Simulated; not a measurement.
# MgO2: biaxial against axial strain, part 2 of 3

The task, for MgO2: strain the cell in the xy plane and along z independently.

DFT PBEsol, scalar-relativistic, plane waves, PAW. Earlier steps stand in the parts before.

**12. p = -0.080, q = -0.040**

File input.yaml:

```yaml
crystal:
  lattice:
    - [1.4763801347, 0.8523884682, 3.3542197199]
    - [-1.4763801347, 0.8523884682, 3.3542197199]
    - [0.0, -1.7047769364, 3.3542197199]
  atoms:
    - { symbol: Mg, position: [0.0, 0.0, 0.0] }
    - { symbol: O, position: [0.428786, 0.428786, 0.428786] }
    - { symbol: O, position: [0.571214, 0.571214, 0.571214] }
basis:
  ecutwfc: 420
kpoints:
  mp_grid: { grid: [12, 12, 12] }
hamiltonian:
  xc: pbesol
scf:
  occupations: { method: gaussian, width: 0.05 }
output:
  forces: true
  stress: true
  eigenvalues: true
```

The run is started by

```bash
$ dft run input.yaml --threads 1 --pin off --max-ram 2560MiB --backend cpu --events-out ev --progress --plain --runs-dir out
```

What it wrote (excerpt; [...] marks lines left out):

```text
Warning: RAYON_NUM_THREADS=1 ignored (pool sized by the plan → 1); use --threads N
[...]
Pseudopotentials: kind: paw
Pseudopotential: Mg, paw, valence charge 10, recommended cutoff 420 eV (normal), Mg.paw
Pseudopotential: O, paw, valence charge 6, recommended cutoff 420 eV (normal), O.paw
Functional definition: PBEsol
[...]
Crystal: 3 atoms, lattice volume = 25.327 Å³
[...]
  atom   3  O     -0.00000000    -0.00000000    -0.53386920
[...]
--- Stress (GPa, compression-positive) ---
       32.071274       0.000000       0.000000
        0.000000      32.071274       0.000000
        0.000000       0.000000      27.283702
  P = ⅓ Tr σ = 30.4754 GPa (304.754 kbar)
--- Band table (eV; the first three rows and the last of 189) ---
  k-point 0: bands = ["-63.5464", "-30.5056", "-30.4810", "-30.4810", "-13.7838", "-5.7635", "-0.0832", "5.2106", "5.2106", "7.9179", "7.9179", "14.3658", "14.6687", "22.4977", "24.2299"]
[...]
```

Wall time 3.2 s (1 thread of AMD EPYC 7R32 (Zen 2), shared host); peak memory 0.4 GiB.

**13. Point p = -0.080, q = 0.040**

Changes to input.yaml since step 12:

```diff
@@ -2,5 +2,5 @@
   lattice:
-    - [1.4763801347, 0.8523884682, 3.3542197199]
-    - [-1.4763801347, 0.8523884682, 3.3542197199]
-    - [0.0, -1.7047769364, 3.3542197199]
+    - [1.4763801347, 0.8523884682, 3.6337380299]
+    - [-1.4763801347, 0.8523884682, 3.6337380299]
+    - [0.0, -1.7047769364, 3.6337380299]
   atoms:
```

The run is started by

```bash
$ dft run input.yaml --threads 1 --pin off --max-ram 2560MiB --backend cpu --events-out ev --progress --plain --runs-dir out
```

What it wrote (excerpt; [...] marks lines left out):

```text
Warning: RAYON_NUM_THREADS=1 ignored (pool sized by the plan → 1); use --threads N
[...]
[... 4 set-up lines as earlier in the session ...]
[...]
Crystal: 3 atoms, lattice volume = 27.437 Å³
[...]
  atom   3  O     -0.00000000     0.00000000    -2.19899362
[...]
--- Stress (GPa, compression-positive) ---
       24.984508       0.000000       0.000000
        0.000000      24.984508       0.000000
        0.000000      -0.000000     -23.185800
  P = ⅓ Tr σ = 8.9277 GPa (89.277 kbar)
--- Band table (eV; the first three rows and the last of 189) ---
  k-point 0: bands = ["-64.9894", "-31.9372", "-31.9372", "-31.9117", "-13.5822", "-7.6755", "-0.5882", "4.7801", "4.7801", "6.6811", "6.6811", "11.4466", "13.6830", "19.8427", "21.2000"]
[...]
```

It took 3.4 s on 1 thread of AMD EPYC 7R32 (Zen 2), shared host; peak memory 0.4 GiB.

**14. At p = -0.040, q = -0.080**

Changes to input.yaml since step 13:

```diff
@@ -2,5 +2,5 @@
   lattice:
-    - [1.4763801347, 0.8523884682, 3.6337380299]
-    - [-1.4763801347, 0.8523884682, 3.6337380299]
-    - [0.0, -1.7047769364, 3.6337380299]
+    - [1.5405705754, 0.8894488364, 3.2144605649]
+    - [-1.5405705754, 0.8894488364, 3.2144605649]
+    - [0.0, -1.7788976728, 3.2144605649]
   atoms:
```

The run is started by

```bash
$ dft run input.yaml --threads 1 --pin off --max-ram 2560MiB --backend cpu --events-out ev --progress --plain --runs-dir out
```

What it wrote (excerpt; [...] marks lines left out):

```text
[...]
SCF converged after 6 iterations
Free energy (F): -3033.300889 eV
[...]
E sigma→0 (E₀):  -3033.300889 eV
Fermi energy:    10.609610 eV
[...]
--- Forces (eV/Å), atoms counted from 1 ---
  atom   1  Mg    -0.00000000     0.00000000     0.00000000
  atom   2  O     -0.00000000     0.00000000    -2.21598480
  atom   3  O      0.00000000     0.00000000     2.21598480
[...]
--- Stress (GPa, compression-positive) ---
       14.481476       0.000000       0.000000
        0.000000      14.481476      -0.000000
        0.000000      -0.000000      53.263343
  P = ⅓ Tr σ = 27.4088 GPa (274.088 kbar)
--- Band table (eV; the first three rows and the last of 189) ---
  k-point 0: bands = ["-64.1914", "-31.1819", "-31.1141", "-31.1141", "-14.7139", "-5.4645", "-0.3806", "4.2891", "4.2891", "7.6708", "7.6708", "13.3619", "14.9983", "22.7285", "23.4327"]
[...]
```

It took 3.3 s on 1 thread of AMD EPYC 7R32 (Zen 2), shared host; peak memory 0.4 GiB.

**15. At p = -0.040, q = 0.000**

Changes to input.yaml since step 14:

```diff
@@ -2,5 +2,5 @@
   lattice:
-    - [1.5405705754, 0.8894488364, 3.2144605649]
-    - [-1.5405705754, 0.8894488364, 3.2144605649]
-    - [0.0, -1.7788976728, 3.2144605649]
+    - [1.5405705754, 0.8894488364, 3.4939788749]
+    - [-1.5405705754, 0.8894488364, 3.4939788749]
+    - [0.0, -1.7788976728, 3.4939788749]
   atoms:
```

The run is started by

```bash
$ dft run input.yaml --threads 1 --pin off --max-ram 2560MiB --backend cpu --events-out ev --progress --plain --runs-dir out
```

What it wrote (excerpt; [...] marks lines left out):

```text
[...]
SCF converged after 6 iterations
Free energy (F): -3033.606819 eV
[...]
E sigma→0 (E₀):  -3033.606819 eV
Fermi energy:    8.213311 eV
[...]
--- Forces (eV/Å), atoms counted from 1 ---
  atom   1  Mg     0.00000000     0.00000000    -0.00000000
  atom   2  O      0.00000000    -0.00000000     0.86192852
  atom   3  O     -0.00000000     0.00000000    -0.86192852
[...]
--- Stress (GPa, compression-positive) ---
        9.273877       0.000000       0.000000
        0.000000       9.273877       0.000000
        0.000000       0.000000      -5.264221
  P = ⅓ Tr σ = 4.4278 GPa (44.278 kbar)
--- Band table (eV; the first three rows and the last of 189) ---
  k-point 0: bands = ["-65.5869", "-32.5378", "-32.5253", "-32.5253", "-14.3358", "-7.5161", "-0.9193", "3.9055", "3.9055", "6.3061", "6.3061", "11.9171", "12.3627", "19.5674", "21.2938"]
[...]
```

Run time: 3.4 s. Hardware: 1 thread of AMD EPYC 7R32 (Zen 2), shared host; peak memory 0.4 GiB.

**16. Point p = -0.040, q = 0.080**

Changes to input.yaml since step 15:

```diff
@@ -2,5 +2,5 @@
   lattice:
-    - [1.5405705754, 0.8894488364, 3.4939788749]
-    - [-1.5405705754, 0.8894488364, 3.4939788749]
-    - [0.0, -1.7788976728, 3.4939788749]
+    - [1.5405705754, 0.8894488364, 3.7734971849]
+    - [-1.5405705754, 0.8894488364, 3.7734971849]
+    - [0.0, -1.7788976728, 3.7734971849]
   atoms:
```

The run is started by

```bash
$ dft run input.yaml --threads 1 --pin off --max-ram 2560MiB --backend cpu --events-out ev --progress --plain --runs-dir out
```

What it wrote (excerpt; [...] marks lines left out):

```text
[...]
SCF converged after 6 iterations
Free energy (F): -3033.271712 eV
[...]
E sigma→0 (E₀):  -3033.271712 eV
Fermi energy:    6.170108 eV
[...]
--- Forces (eV/Å), atoms counted from 1 ---
  atom   1  Mg    -0.00000000     0.00000000    -0.00000000
  atom   2  O      0.00000000    -0.00000000     1.87631697
  atom   3  O      0.00000000     0.00000000    -1.87631697
[...]
--- Stress (GPa, compression-positive) ---
        6.649726       0.000000      -0.000000
        0.000000       6.649726       0.000000
       -0.000000       0.000000     -38.156292
  P = ⅓ Tr σ = -8.2856 GPa (-82.856 kbar)
--- Band table (eV; the first three rows and the last of 189) ---
  k-point 0: bands = ["-66.8729", "-33.8229", "-33.8229", "-33.7923", "-14.1668", "-9.1561", "-1.3207", "3.5247", "3.5247", "5.2231", "5.2231", "9.3377", "11.4021", "17.3330", "18.7588"]
[...]
```

Wall time 4 s (1 thread of AMD EPYC 7R32 (Zen 2), shared host); peak memory 0.41 GiB.

**17. p = 0.000, q = -0.040**

Changes to input.yaml since step 16:

```diff
@@ -2,5 +2,5 @@
   lattice:
-    - [1.5405705754, 0.8894488364, 3.7734971849]
-    - [-1.5405705754, 0.8894488364, 3.7734971849]
-    - [0.0, -1.7788976728, 3.7734971849]
+    - [1.604761016, 0.9265092046, 3.3542197199]
+    - [-1.604761016, 0.9265092046, 3.3542197199]
+    - [0.0, -1.8530184092, 3.3542197199]
   atoms:
```

The run is started by

```bash
$ dft run input.yaml --threads 1 --pin off --max-ram 2560MiB --backend cpu --events-out ev --progress --plain --runs-dir out
```

What it wrote (excerpt; [...] marks lines left out):

```text
Warning: RAYON_NUM_THREADS=1 ignored (pool sized by the plan → 1); use --threads N
[...]
[... 4 set-up lines as earlier in the session ...]
[...]
Crystal: 3 atoms, lattice volume = 29.923 Å³
[...]
  atom   3  O      0.00000000     0.00000000     0.98196883
[...]
--- Stress (GPa, compression-positive) ---
       -2.827143      -0.000000       0.000000
        0.000000      -2.827143       0.000000
        0.000000       0.000000      15.257837
  P = ⅓ Tr σ = 3.2012 GPa (32.012 kbar)
--- Band table (eV; the first three rows and the last of 189) ---
  k-point 0: bands = ["-66.1649", "-33.1448", "-33.0899", "-33.0899", "-15.1199", "-7.2354", "-1.1651", "3.1510", "3.1510", "6.1301", "6.1301", "11.2571", "12.5540", "19.7053", "21.3452"]
[...]
```

It took 3.4 s on 1 thread of AMD EPYC 7R32 (Zen 2), shared host; peak memory 0.41 GiB.

**18. At p = 0.000, q = 0.040**

Changes to input.yaml since step 17:

```diff
@@ -2,5 +2,5 @@
   lattice:
-    - [1.604761016, 0.9265092046, 3.3542197199]
-    - [-1.604761016, 0.9265092046, 3.3542197199]
-    - [0.0, -1.8530184092, 3.3542197199]
+    - [1.604761016, 0.9265092046, 3.6337380299]
+    - [-1.604761016, 0.9265092046, 3.6337380299]
+    - [0.0, -1.8530184092, 3.6337380299]
   atoms:
```

The run is started by

```bash
$ dft run input.yaml --threads 1 --pin off --max-ram 2560MiB --backend cpu --events-out ev --progress --plain --runs-dir out
```

What it wrote (excerpt; [...] marks lines left out):

```text
Warning: RAYON_NUM_THREADS=1 ignored (pool sized by the plan → 1); use --threads N
[...]
[... 4 set-up lines as earlier in the session ...]
[...]
Crystal: 3 atoms, lattice volume = 32.416 Å³
[...]
  atom   3  O     -0.00000000    -0.00000000    -1.08335077
[...]
--- Stress (GPa, compression-positive) ---
       -4.199235       0.000000       0.000000
       -0.000000      -4.199235      -0.000000
       -0.000000       0.000000     -23.697702
  P = ⅓ Tr σ = -10.6987 GPa (-106.987 kbar)
--- Band table (eV; the first three rows and the last of 189) ---
  k-point 0: bands = ["-67.4133", "-34.3590", "-34.3520", "-34.3520", "-14.7961", "-9.0009", "-1.5933", "2.8114", "2.8114", "4.9383", "4.9383", "9.7959", "10.3287", "17.0990", "18.8342"]
[...]
```

Run time: 3.9 s. Hardware: 1 thread of AMD EPYC 7R32 (Zen 2), shared host; peak memory 0.42 GiB.

**19. At p = 0.040, q = -0.080**

Changes to input.yaml since step 18:

```diff
@@ -2,5 +2,5 @@
   lattice:
-    - [1.604761016, 0.9265092046, 3.6337380299]
-    - [-1.604761016, 0.9265092046, 3.6337380299]
-    - [0.0, -1.8530184092, 3.6337380299]
+    - [1.6689514567, 0.9635695728, 3.2144605649]
+    - [-1.6689514567, 0.9635695728, 3.2144605649]
+    - [0.0, -1.9271391455, 3.2144605649]
   atoms:
```

The run is started by

```bash
$ dft run input.yaml --threads 1 --pin off --max-ram 2560MiB --backend cpu --events-out ev --progress --plain --runs-dir out
```

What it wrote (excerpt; [...] marks lines left out):

```text
[...]
SCF converged after 6 iterations
Free energy (F): -3033.285060 eV
[...]
E sigma→0 (E₀):  -3033.285060 eV
Fermi energy:    8.501770 eV
[...]
--- Forces (eV/Å), atoms counted from 1 ---
  atom   1  Mg    -0.00000000     0.00000000     0.00000000
  atom   2  O      0.00000000    -0.00000000    -3.48570277
  atom   3  O     -0.00000000     0.00000000     3.48570277
[...]
--- Stress (GPa, compression-positive) ---
      -11.883786       0.000000       0.000000
        0.000000     -11.883786       0.000000
        0.000000       0.000000      38.086275
  P = ⅓ Tr σ = 4.7729 GPa (47.729 kbar)
--- Band table (eV; the first three rows and the last of 189) ---
  k-point 0: bands = ["-66.7238", "-33.7320", "-33.6339", "-33.6339", "-15.9570", "-6.8492", "-1.3431", "2.4870", "2.4870", "6.1260", "6.1260", "10.3520", "13.3529", "20.1493", "20.1493"]
[...]
```

It took 3.7 s on 1 thread of AMD EPYC 7R32 (Zen 2), shared host; peak memory 0.41 GiB.

**20. Point p = 0.040, q = 0.000**

Changes to input.yaml since step 19:

```diff
@@ -2,5 +2,5 @@
   lattice:
-    - [1.6689514567, 0.9635695728, 3.2144605649]
-    - [-1.6689514567, 0.9635695728, 3.2144605649]
-    - [0.0, -1.9271391455, 3.2144605649]
+    - [1.6689514567, 0.9635695728, 3.4939788749]
+    - [-1.6689514567, 0.9635695728, 3.4939788749]
+    - [0.0, -1.9271391455, 3.4939788749]
   atoms:
```

The run is started by

```bash
$ dft run input.yaml --threads 1 --pin off --max-ram 2560MiB --backend cpu --events-out ev --progress --plain --runs-dir out
```

What it wrote (excerpt; [...] marks lines left out):

```text
[...]
SCF converged after 6 iterations
Free energy (F): -3033.507152 eV
[...]
E sigma→0 (E₀):  -3033.507152 eV
Fermi energy:    6.729211 eV
[...]
--- Forces (eV/Å), atoms counted from 1 ---
  atom   1  Mg     0.00000000    -0.00000000    -0.00000000
  atom   2  O     -0.00000000    -0.00000000    -0.10137134
  atom   3  O     -0.00000000     0.00000000     0.10137134
[...]
--- Stress (GPa, compression-positive) ---
      -12.622960       0.000000      -0.000000
        0.000000     -12.622960       0.000000
        0.000000       0.000000      -7.569973
  P = ⅓ Tr σ = -10.9386 GPa (-109.386 kbar)
--- Band table (eV; the first three rows and the last of 189) ---
  k-point 0: bands = ["-67.9342", "-34.9058", "-34.8598", "-34.8598", "-15.4533", "-8.7395", "-1.7972", "2.1948", "2.1948", "4.8164", "4.8164", "9.4004", "10.4090", "17.1800", "19.0536"]
[...]
```

Run time: 3.9 s. Hardware: 1 thread of AMD EPYC 7R32 (Zen 2), shared host; peak memory 0.42 GiB.

**21. At p = 0.040, q = 0.080**

Changes to input.yaml since step 20:

```diff
@@ -2,5 +2,5 @@
   lattice:
-    - [1.6689514567, 0.9635695728, 3.4939788749]
-    - [-1.6689514567, 0.9635695728, 3.4939788749]
-    - [0.0, -1.9271391455, 3.4939788749]
+    - [1.6689514567, 0.9635695728, 3.7734971849]
+    - [-1.6689514567, 0.9635695728, 3.7734971849]
+    - [0.0, -1.9271391455, 3.7734971849]
   atoms:
```

The run is started by

```bash
$ dft run input.yaml --threads 1 --pin off --max-ram 2560MiB --backend cpu --events-out ev --progress --plain --runs-dir out
```

What it wrote (excerpt; [...] marks lines left out):

```text
[...]
SCF converged after 6 iterations
Free energy (F): -3033.140749 eV
[...]
E sigma→0 (E₀):  -3033.140749 eV
Fermi energy:    4.828872 eV
[...]
--- Forces (eV/Å), atoms counted from 1 ---
  atom   1  Mg     0.00000000    -0.00000000     0.00000000
  atom   2  O      0.00000000     0.00000000     1.22899656
  atom   3  O     -0.00000000    -0.00000000    -1.22899656
[...]
--- Stress (GPa, compression-positive) ---
      -11.886536      -0.000000       0.000000
        0.000000     -11.886536      -0.000000
        0.000000      -0.000000     -33.417466
  P = ⅓ Tr σ = -19.0635 GPa (-190.635 kbar)
--- Band table (eV; the first three rows and the last of 189) ---
  k-point 0: bands = ["-69.0522", "-35.9946", "-35.9898", "-35.9898", "-15.1882", "-10.2664", "-2.1383", "1.8892", "1.8892", "3.7718", "3.7718", "7.9638", "8.5372", "14.9977", "16.7606"]
[...]
```

Wall time 4.5 s (1 thread of AMD EPYC 7R32 (Zen 2), shared host); peak memory 0.42 GiB.

(Continued in part 3 of 3.)
